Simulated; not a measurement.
# ZrS: the cost of one run

Computed with an electronic-structure code (DFT PBE, scalar-relativistic, plane waves, PAW, unless a step's input says otherwise).

The COD entry's cell or inner coordinates are ideal or old and differ from later refinements, so a difference from it is no clean test against experiment.

1 further run of the same task is left out (set aside as unsound or not needed).

## (1) Starting point

It takes space group Fm-3m (No. 225, cubic). Conventional cell: a = 5.250 Å, b = 5.250 Å, c = 5.250 Å, α = 90.00°, β = 90.00°, γ = 90.00°. Around Zr (site symmetry m-3m) lie 6 S at 2.62 Å. S (site symmetry m-3m) has 6 Zr at 2.62 Å as nearest neighbours.

Structure file:

```
CELL_PARAMETERS angstrom
0.00000 2.62500 2.62500
2.62500 0.00000 2.62500
2.62500 2.62500 0.00000
ATOMIC_POSITIONS crystal
Zr 0.00000 0.00000 0.00000
S 0.50000 0.50000 0.50000
```

The structure comes from the Crystallography Open Database.

## (7) Plan of the scan

The energy is mapped over two normal modes frozen in (zone-centre modes of the cell shown).

First coordinate, amplitude of mode 4 (240 cm⁻¹), largest displacement: 7 values from −0.181 Å. Second coordinate, amplitude of mode 5 (240 cm⁻¹), largest displacement: 7 values from −0.181 Å.

Nothing else is relaxed (the cell and all other modes fixed). Energies count from the relaxed high-symmetry cell. Points are written as (first, second).

The patterns, per unit of each coordinate (Å):

```csv
atom,x1,y1,z1,x2,y2,z2
Zr1,-0.351,0.000,0.000,0.000,-0.351,0.000
S2,1.000,0.000,0.000,0.000,1.000,0.000
```

(The set-up runs are not shown.)

## (8) Point (−0.181 Å, −0.060 Å)

Input file input.yaml:

```yaml
crystal:
  lattice:
    - [0.0, 2.6144917853, 2.6144917853]
    - [2.6144917853, 0.0, 2.6144917853]
    - [2.6144917853, 2.6144917853, 0.0]
  atoms:
    - { symbol: Zr, position: [-0.0081123963, 0.0081123963, 0.0162180716] }
    - { symbol: S, position: [0.5230828799, 0.4769171201, 0.4538533643] }
basis:
  ecutwfc: 420
kpoints:
  mp_grid: { grid: [14, 14, 14] }
hamiltonian:
  xc: pbe
  pseudopotentials: { kind: paw, paw: { folder: soft_1 } }
scf:
  occupations: { method: gaussian, width: 0.15 }
output:
  forces: true
  stress: true
  eigenvalues: true
  write_density: true
  write_potential: true
  elf: true
  volumetric_format: npy
```

Run with:

```console
$ dft run input.yaml --threads 1 --pin off --max-ram 2048MiB --backend cpu --events-out ev --progress --plain --runs-dir out
```

**Question.** How long does this run take on 1 thread of Arm Neoverse N1, shared host, and how much memory does it need?

About 1.9 min, with a peak of 0.71 GiB.
